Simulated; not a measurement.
**Ga2O3: rattled cells**

Aim: for Ga2O3, see what random moves of the atoms cost.

Method: DFT PBE, scalar-relativistic, plane waves, PAW.

2 further runs of the same task are left out: 2 set aside as unsound or not needed. Runs told in other sessions of the task aren't counted.

## Step 1: The structure to begin with

The structure is trigonal, space group R-3c (No. 167). The conventional cell has a = 5.057 Å, b = 5.057 Å, c = 13.623 Å, α = 90.00°, β = 90.00°, γ = 120.00°. Ga (site symmetry 3) has 6 O at 1.95 to 2.11 Å in its first shell of neighbours. O (site symmetry 2) is surrounded by 4 Ga at 1.95 to 2.11 Å.

Coordinates:

```
CELL_PARAMETERS angstrom
2.52872 1.45996 4.54104
-2.52872 1.45996 4.54104
0.00000 -2.91992 4.54104
ATOMIC_POSITIONS crystal
Ga 0.35587 0.35587 0.35587
Ga 0.14413 0.14413 0.14413
Ga 0.64413 0.64413 0.64413
Ga 0.85587 0.85587 0.85587
O 0.55317 0.94683 0.25000
O 0.25000 0.55317 0.94683
O 0.94683 0.25000 0.55317
O 0.44683 0.05317 0.75000
O 0.75000 0.44683 0.05317
O 0.05317 0.75000 0.44683
```

It is the result of an earlier relaxation at this level (volume 10.06 Å³/atom; gap on the mesh: 2.40 eV).

## Step 2: The reference cell

The reference gives a free energy of -18539.8142 eV, pressure 0.03 GPa, largest force 0.005 eV/Å and gap on the mesh 2.40 eV. It was computed beforehand with the settings of the runs below.

## Step 3: Next: rattled cells

All atoms are moved at random with no net shift, in some cells together with a random strain.

## Step 4: rms move = 0.044 Å

input.yaml

```yaml
crystal:
  lattice:
    - [2.528724556, 1.4599598031, 4.5410352138]
    - [-2.528724556, 1.4599598031, 4.5410352138]
    - [0.0, -2.9199196063, 4.5410352138]
  atoms:
    - { symbol: Ga, position: [0.3592089312, 0.3481654663, 0.3609474666] }
    - { symbol: Ga, position: [0.1389911696, 0.1456787379, 0.1554206415] }
    - { symbol: Ga, position: [0.642762267, 0.6409644735, 0.6452741926] }
    - { symbol: Ga, position: [0.8589096151, 0.8580662154, 0.850716698] }
    - { symbol: O, position: [0.5469700588, 0.9440214042, 0.2515267687] }
    - { symbol: O, position: [0.2555211741, 0.5464356401, 0.9464681419] }
    - { symbol: O, position: [0.9579681351, 0.2527741248, 0.5391140324] }
    - { symbol: O, position: [0.4514851118, 0.0561589477, 0.7531072208] }
    - { symbol: O, position: [0.743208781, 0.448386064, 0.0590741034] }
    - { symbol: O, position: [0.0449747564, 0.7593489261, 0.4383507342] }
basis:
  ecutwfc: 420
kpoints:
  mp_grid: { grid: [6, 6, 6] }
hamiltonian:
  xc: pbe
scf:
  occupations: { method: gaussian, width: 0.05 }
output:
  forces: true
  stress: true
  eigenvalues: true
```

Launch:

```bash
dft run input.yaml --threads 2 --pin off --max-ram 5120MiB --backend cpu --events-out ev --progress --plain --runs-dir out
```

Log (excerpt; [...] marks lines left out):

```text
Warning: RAYON_NUM_THREADS=2 ignored (pool sized by the plan → 2); use --threads N
[...]
Pseudopotentials: kind: paw
Pseudopotential: Ga, paw, valence charge 13, recommended cutoff 420 eV (normal), Ga.paw
Pseudopotential: O, paw, valence charge 6, recommended cutoff 420 eV (normal), O.paw
Functional definition: PBE
[...]
Crystal: 10 atoms, lattice volume = 100.589 Å³
Basis set: ecut = 420 eV, 1929 PW (Γ), exchange–correlation on 80×80×80 points (8 copies of the dense FFT grid, shifted against one another)
Bands: 54, of which v1, the nominal top of the filled ones, is band 44 counted from 1 (43 counted from 0)
Symmetry: 1 space group operations
Space group: P1 (ITA 1), of the structure as read, at distance tolerance 4.7e-5 Å
k-points: 112 of 216 (time reversal used)
[...]
SCF iter   1: F=—  HF=-18539.699291 eV  |F-HF|=—  |Δ(HF+E_count)|=         —  Δρ=1.10e-3  dr2=3.57e-4  ethr=1.77e-3  ⟨swp⟩=6.1  Hψ=22034  notcnv=0  defer=59
[...]
SCF iter   6: F=-18539.700011 eV  HF=-18539.700011 eV  |F-HF|=7.88e-9  |Δ(HF+E_count)|=   4.23e-7  Δρ=6.13e-6  dr2=3.36e-8  ethr=1.14e-10  ⟨swp⟩=8.4  Hψ=23995  notcnv=0
[...]
SCF converged after 6 iterations
Free energy (F): -18539.700011 eV
[...]
E sigma→0 (E₀):  -18539.700011 eV
Fermi energy:    9.816490 eV
[...]
--- Forces (eV/Å), atoms counted from 1 ---
  atom   1  Ga    -0.32699536     0.13621357     0.26684992
  atom   2  Ga     0.14255098     0.74308873    -0.53914654
  atom   3  Ga    -0.03805743     0.17295214     0.27067941
  atom   4  Ga     0.01403845    -0.32334499    -0.12070549
  atom   5  O      0.35920864     0.09075964     0.33349660
  atom   6  O     -0.53421034     0.25859806    -0.07837244
  atom   7  O     -0.24856633    -0.85404917     0.28268978
  atom   8  O     -0.17986198    -0.04400404    -0.33437041
[...]
--- Stress (GPa, compression-positive) ---
       -0.194694      -0.315662      -0.214791
       -0.315663       0.900998       0.591402
       -0.214792       0.591402       0.620645
  P = ⅓ Tr σ = 0.4423 GPa (4.423 kbar)
--- Band table (eV; the first three rows and the last of 112) ---
[...]
```

Wall time 29 s (2 threads of Arm Neoverse V1, shared host); peak memory 0.66 GiB.

## Step 5: rms move = 0.048 Å

input.yaml

```yaml
crystal:
  lattice:
    - [2.4859325881, 1.6294371978, 4.6961575403]
    - [-2.4619350771, 1.6372106242, 4.6802950811]
    - [0.0187307402, -2.9454829337, 4.584970598]
  atoms:
    - { symbol: Ga, position: [0.3467948415, 0.3559269068, 0.3503713199] }
    - { symbol: Ga, position: [0.1550577653, 0.1428195082, 0.1366468082] }
    - { symbol: Ga, position: [0.6336768662, 0.6437306838, 0.6522488569] }
    - { symbol: Ga, position: [0.8570869047, 0.8534653528, 0.8531642526] }
    - { symbol: O, position: [0.5572713188, 0.9561471367, 0.2492394364] }
    - { symbol: O, position: [0.2449001338, 0.5530940281, 0.9485527086] }
    - { symbol: O, position: [0.9544558368, 0.2480973097, 0.5604643804] }
    - { symbol: O, position: [0.4536896076, 0.0554891489, 0.7425432171] }
    - { symbol: O, position: [0.7484231017, 0.4478763254, 0.0500994627] }
    - { symbol: O, position: [0.0486436237, 0.7433535996, 0.4566695573] }
basis:
  ecutwfc: 420
kpoints:
  mp_grid: { grid: [6, 6, 6] }
hamiltonian:
  xc: pbe
scf:
  occupations: { method: gaussian, width: 0.05 }
output:
  forces: true
  stress: true
  eigenvalues: true
```

Launch:

```bash
dft run input.yaml --threads 2 --pin off --max-ram 5120MiB --backend cpu --events-out ev --progress --plain --runs-dir out
```

Log (excerpt; [...] marks lines left out):

```text
[...]
SCF converged after 7 iterations
Free energy (F): -18539.367720 eV
[...]
E sigma→0 (E₀):  -18539.367720 eV
Fermi energy:    8.935258 eV
[...]
--- Forces (eV/Å), atoms counted from 1 ---
  atom   1  Ga     0.17254013     0.28318668     0.70737793
  atom   2  Ga    -0.33065526    -0.90081228    -0.42887896
  atom   3  Ga     0.16268451    -0.11890925     0.36023340
  atom   4  Ga    -0.27709222     0.55633200    -0.24469930
  atom   5  O      0.14757501    -0.11173889    -0.68650283
  atom   6  O      0.23895621     0.24442865     0.30668201
  atom   7  O     -0.05619434    -0.04432997    -0.77627215
  atom   8  O      0.03337253    -0.42809129     0.11877931
[...]
--- Stress (GPa, compression-positive) ---
       -0.349716       0.520019      -0.470794
        0.520019     -12.393458      -2.979694
       -0.470794      -2.979694      -8.159194
  P = ⅓ Tr σ = -6.9675 GPa (-69.675 kbar)
--- Band table (eV; the first three rows and the last of 112) ---
[...]
```

Wall time 36 s (2 threads of Arm Neoverse V1, shared host); peak memory 0.68 GiB.

## Step 6: At rms move = 0.397 Å

input.yaml

```yaml
crystal:
  lattice:
    - [2.5552206742, 1.4885299562, 4.5588429796]
    - [-2.4826850744, 1.4521503358, 4.5301469307]
    - [0.0047621244, -2.8635227727, 4.5196885241]
  atoms:
    - { symbol: Ga, position: [0.3108584475, 0.3307911651, 0.3822977602] }
    - { symbol: Ga, position: [0.171782121, 0.1386075048, 0.1758212363] }
    - { symbol: Ga, position: [0.6213269495, 0.7429761971, 0.5450272486] }
    - { symbol: Ga, position: [0.7766506831, 0.8677495239, 0.8794340046] }
    - { symbol: O, position: [0.5874016516, 0.8748672117, 0.3143010786] }
    - { symbol: O, position: [0.2341581361, 0.6782067216, 0.9372684777] }
    - { symbol: O, position: [1.0073617403, 0.1930652326, 0.553430746] }
    - { symbol: O, position: [0.406789337, -0.0060778251, 0.7405972784] }
    - { symbol: O, position: [0.7535406963, 0.4580296026, 0.0130964632] }
    - { symbol: O, position: [0.1301302376, 0.7217846658, 0.4587257065] }
basis:
  ecutwfc: 420
kpoints:
  mp_grid: { grid: [6, 6, 6] }
hamiltonian:
  xc: pbe
scf:
  occupations: { method: gaussian, width: 0.05 }
output:
  forces: true
  stress: true
  eigenvalues: true
```

Launch:

```bash
dft run input.yaml --threads 2 --pin off --max-ram 5120MiB --backend cpu --events-out ev --progress --plain --runs-dir out
```

Log (excerpt; [...] marks lines left out):

```text
Warning: RAYON_NUM_THREADS=2 ignored (pool sized by the plan → 2); use --threads N
[...]
[... 4 set-up lines as earlier in the session ...]
[...]
Crystal: 10 atoms, lattice volume = 99.031 Å³
Basis set: ecut = 420 eV, 1915 PW (Γ), exchange–correlation on 80×72×72 points (8 copies of the dense FFT grid, shifted against one another)
Bands: 54, of which v1, the nominal top of the filled ones, is band 44 counted from 1 (43 counted from 0)
[... 1 set-up line as earlier in the session ...]
Space group: P1 (ITA 1), of the structure as read, at distance tolerance 4.6e-5 Å
k-points: 112 of 216 (time reversal used)
[...]
SCF converged after 12 iterations
Free energy (F): -18504.773006 eV
[...]
E sigma→0 (E₀):  -18504.773006 eV
Entropy (-TS):   -0.000001 eV (-0.000 meV/atom)
Fermi energy:    10.543013 eV
[...]
--- Forces (eV/Å), atoms counted from 1 ---
  atom   1  Ga    -3.44335181     5.63662581     5.74304745
  atom   2  Ga    -2.09619956     0.83867440    -4.80134742
  atom   3  Ga    55.63339510   -94.44399491    66.23510329
  atom   4  Ga     3.39391085     1.74870324    -0.14705622
  atom   5  O    -47.01759102    96.25308701   -71.44400091
  atom   6  O      2.68132621    -5.59536569    -5.22249868
  atom   7  O     -4.31419025    -2.69995839    -2.76764616
  atom   8  O     -5.06204360    -0.33661469    12.09685954
[...]
--- Stress (GPa, compression-positive) ---
       59.355488     -57.563980      35.563156
      -57.563976     139.442634     -96.110001
       35.563153     -96.110001     104.859983
  P = ⅓ Tr σ = 101.2194 GPa (1012.194 kbar)
--- Band table (eV; the first three rows and the last of 112) ---
[...]
```

Run time: 52 s. Hardware: 2 threads of Arm Neoverse V1, shared host; peak memory 0.65 GiB.

## Step 7: At rms move = 0.267 Å

input.yaml

```yaml
crystal:
  lattice:
    - [2.7937133062, 1.2826139566, 4.4220513206]
    - [-2.5719362015, 1.325673828, 4.2847084324]
    - [0.1481794949, -2.9376671976, 4.4592765895]
  atoms:
    - { symbol: Ga, position: [0.2848022238, 0.388799277, 0.3906139881] }
    - { symbol: Ga, position: [0.0937909648, 0.0906409412, 0.2064481539] }
    - { symbol: Ga, position: [0.6859078462, 0.6335830438, 0.5724928819] }
    - { symbol: Ga, position: [0.853049957, 0.8340019153, 0.8762885017] }
    - { symbol: O, position: [0.5602162181, 0.959870832, 0.2282531884] }
    - { symbol: O, position: [0.2332734211, 0.5747118948, 0.9470936263] }
    - { symbol: O, position: [0.9749444318, 0.2940565791, 0.4882382946] }
    - { symbol: O, position: [0.4560190096, 0.0196870114, 0.7844754708] }
    - { symbol: O, position: [0.7354650482, 0.4312311803, 0.1159880306] }
    - { symbol: O, position: [0.1225308794, 0.7734173252, 0.3901078638] }
basis:
  ecutwfc: 420
kpoints:
  mp_grid: { grid: [6, 6, 6] }
hamiltonian:
  xc: pbe
scf:
  occupations: { method: gaussian, width: 0.05 }
output:
  forces: true
  stress: true
  eigenvalues: true
```

Launch:

```bash
dft run input.yaml --threads 2 --pin off --max-ram 5120MiB --backend cpu --events-out ev --progress --plain --runs-dir out
```

Log (excerpt; [...] marks lines left out):

```text
Warning: RAYON_NUM_THREADS=2 ignored (pool sized by the plan → 2); use --threads N
[...]
[... 4 set-up lines as earlier in the session ...]
[...]
Crystal: 10 atoms, lattice volume = 99.746 Å³
Basis set: ecut = 420 eV, 1939 PW (Γ), exchange–correlation on 72×72×72 points (8 copies of the dense FFT grid, shifted against one another)
Bands: 54, of which v1, the nominal top of the filled ones, is band 44 counted from 1 (43 counted from 0)
[... 2 set-up lines as earlier in the session ...]
k-points: 112 of 216 (time reversal used)
[...]
SCF converged after 7 iterations
Free energy (F): -18529.873341 eV
[...]
E sigma→0 (E₀):  -18529.873341 eV
Fermi energy:    10.291835 eV
[...]
--- Forces (eV/Å), atoms counted from 1 ---
  atom   1  Ga     8.08839837     3.91365028     3.33575291
  atom   2  Ga   -21.48435533    24.75830924     8.85335006
  atom   3  Ga    -6.08611828    -2.78362568    -0.07019267
  atom   4  Ga     0.04874512    -0.92206047    -0.30926810
  atom   5  O      0.61678873    -0.86157897     1.94159842
  atom   6  O      0.84511413     2.09392088    -0.45317561
  atom   7  O      0.19278404    -5.57505944    -2.89484674
  atom   8  O     -0.36621613     2.13179745    -0.48286033
[...]
--- Stress (GPa, compression-positive) ---
       30.768786     -30.335565     -21.641983
      -30.335566      45.342561      20.474287
      -21.641984      20.474287      32.010077
  P = ⅓ Tr σ = 36.0405 GPa (360.405 kbar)
--- Band table (eV; the first three rows and the last of 112) ---
[...]
```

Wall time 37 s (2 threads of Arm Neoverse V1, shared host); peak memory 0.66 GiB.

## Step 8: Results of the scan

The scan, with free energies counted from the undisturbed cell:

```
rms move (Å)  ΔE (meV/atom)  largest force (eV/Å)  shortest distance (Å)  pressure (GPa)  gap on the mesh (eV)
       0.000            0.0                  0.00                   1.95             0.0                  2.40
       0.044           11.4                  0.93                   1.92             0.4                  2.35
       0.048           44.6                  1.05                   1.91            -7.0                  1.85
       0.267          994.1                 33.95                   1.37            36.0                  0.86
       0.397         3504.1                128.76                   1.08           101.2                  0.25
```

## Step 9: Results

| quantity | value |
| --- | --- |
| costliest cell | 3504.1 meV/atom at an rms move of 0.397 Å |

The cost runs from 11.4 to 3504.1 meV/atom. Energy over the square of the rms move lies between 6.0 and 22.3 eV/Å² per atom; a harmonic solid under isotropic random moves would keep it roughly constant, while strain and close contacts change it. The gap on the mesh stays between 0.25 and 2.40 eV. Where forces pass 15 eV/Å atoms stand far too close, the PAW spheres overlap strongly and those numbers are rough.
